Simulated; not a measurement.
**NaF (Villiaumite): Wannier inputs, tried as typed**

Aim: run 1 Wannier input for NaF (Villiaumite) as typed, and read from each log whether it ends well.

Method: plane waves, PAW; settings as the input shows.

### Step 1. Starting point

The structure is cubic, space group Fm-3m (No. 225). The conventional cell has a = 4.594 Å, b = 4.594 Å, c = 4.594 Å, α = 90.00°, β = 90.00°, γ = 90.00°. Na (site symmetry m-3m) is surrounded by 6 F at 2.30 Å. F (site symmetry m-3m) is surrounded by 6 Na at 2.30 Å.

Structure file:

```cif
data_structure
_symmetry_space_group_name_H-M 'Fm-3m'
_symmetry_Int_Tables_number 225
_cell_length_a 4.5945
_cell_length_b 4.5945
_cell_length_c 4.5945
_cell_angle_alpha 90.000
_cell_angle_beta 90.000
_cell_angle_gamma 90.000
_cell_volume 96.99
loop_
_atom_site_label
_atom_site_type_symbol
_atom_site_symmetry_multiplicity
_atom_site_Wyckoff_symbol
_atom_site_fract_x
_atom_site_fract_y
_atom_site_fract_z
_atom_site_occupancy
Na1 Na 4 a 0.00000 0.00000 0.00000 1
F1 F 4 b 0.50000 0.00000 0.00000 1
```

Cell and atoms come from an earlier r2SCAN relaxation.

### Step 2. Input 1

input.yaml

```yaml
crystal:
  lattice:
    - [0.0, 2.2972417931, 2.2972417931]
    - [2.2972417931, 0.0, 2.2972417931]
    - [2.2972417931, 2.2972417931, 0.0]
  atoms:
    - { symbol: Na, position: [0.0, 0.0, 0.0] }
    - { symbol: F, position: [0.5, 0.5, 0.5] }
kpoints:
  mp_grid: { grid: [8, 8, 8] }
  band_path:
    path:
      - [[0.0, 0.0, 0.0], [0.5, 4.059168410793e-17, 0.5], [0.625, 0.25, 0.625]]
      - [[0.375, 0.375, 0.75], [0.0, 0.0, 0.0], [0.5, 0.5, 0.5], [0.5, 0.25, 0.75], [0.5, 4.059168410793e-17, 0.5]]
    npoints: 10
hamiltonian:
  xc: pbe
scf:
  occupations: { method: fixed }
  n_extra_bands: 6
output:
  forces: false
  stress: false
  eigenvalues: true
  wannier:
    kmesh: [6, 6, 6]
    projections: []
    minimise: true
    write_hr: true
    conv_tol: 1.0e-08
    max_iter: 1000
```

Launch:

```
$ dft run input.yaml --threads 4 --pin off --max-ram 3686MiB --backend cpu --events-out ev --progress --plain --runs-dir out
```

Standard output:

```text
Error: invalid value for `output.wannier.projections`: must list at least one trial orbital
```

It took 0.05 s on 4 threads of Arm Neoverse V1, shared host; peak memory 0.07 GiB.

What is wrong: The program refused the input. No trial orbital is listed. Fix: list the trial orbitals.

### Step 3. How the runs ended

```tsv
input	settings	ended	fault	time
1	PBE, 0 functions, 6×6×6	refused	no trial orbital is listed	0.05 s
```

1 refused. No run passed without a fault or warning, so no result is quoted.
